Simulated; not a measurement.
Crystal: MgTi2.

```xyz
6
Lattice="4.4553 -2.6386 0.0000 4.4553 2.6386 0.0000 -2.8028 0.0000 4.6913" Properties=species:S:1:pos:R:3 pbc="T T T"
Ti    0.8936    0.4429    3.4791
Ti    3.8128    0.4429    3.5578
Ti    2.2950   -0.4429    1.1335
Ti    5.2142   -0.4429    1.2122
Mg    3.7546    2.1638    1.1728
Mg    2.3532   -2.1638    3.5184
```

The cell comes from a database or a generator and needn't be the stable form of this composition.

| Quantity | Value |
| --- | --- |
| Program | unnamed code |
| Task | single point |
| Functional | PBE |
| Potentials or basis | built-in PAW |
| Cutoff | 420 eV (not typed: the program's choice for these potentials) |
| k mesh | 6 × 6 × 6 |
| Occupations | fermi-dirac, width 0.05 eV |
| Spin | no spin polarisation |

On this cell: pressure 0.0 GPa; largest force 0.053 eV/Å; band gap on the k mesh none (metal or under the smearing width).

The same run follows on a disturbed copy (atoms moved at random, drawn with an rms of 0.05 Å):

```xyz
6
Lattice="4.4553 -2.6386 0.0000 4.4553 2.6386 0.0000 -2.8028 0.0000 4.6913" Properties=species:S:1:pos:R:3 pbc="T T T"
Ti    0.9053    0.4210    3.4745
Ti    3.7866    0.4526    3.5368
Ti    2.2962   -0.4139    1.1789
Ti    5.2426   -0.4939    1.2326
Mg    3.7867    2.1737    1.1699
Mg    2.3537   -2.2124    3.5231
```

Question: What changes?

Answer: The energy (extrapolated to zero smearing) moves by +6.1 meV/atom; pressure 0.2 GPa; largest force 0.385 eV/Å; band gap on the k mesh none (metal or under the smearing width).

Forces in eV/Å, atoms in the order of the input:
```
Ti  -0.170  0.017  0.164
Ti   0.224 -0.184  0.177
Ti   0.099 -0.293 -0.229
Ti  -0.083  0.306 -0.012
Mg  -0.104 -0.126 -0.063
Mg   0.034  0.279 -0.036
```

Stress tensor (GPa, compression positive):
```
 0.22  0.46 -0.22
 0.46 -0.07  0.00
-0.22  0.00  0.31
```

Timing: of two timed runs behind this (PBE single point; inputs of 6 atoms), the shorter took 11 s of wall time and the longer 19 s, on 2 threads of Arm Neoverse V2. Launch command: `dft run input.yaml --threads 2 --pin off --max-ram 5120MiB --backend cpu --events-out ev --progress --plain --runs-dir out`. The hosts were shared, and the program was a development build.
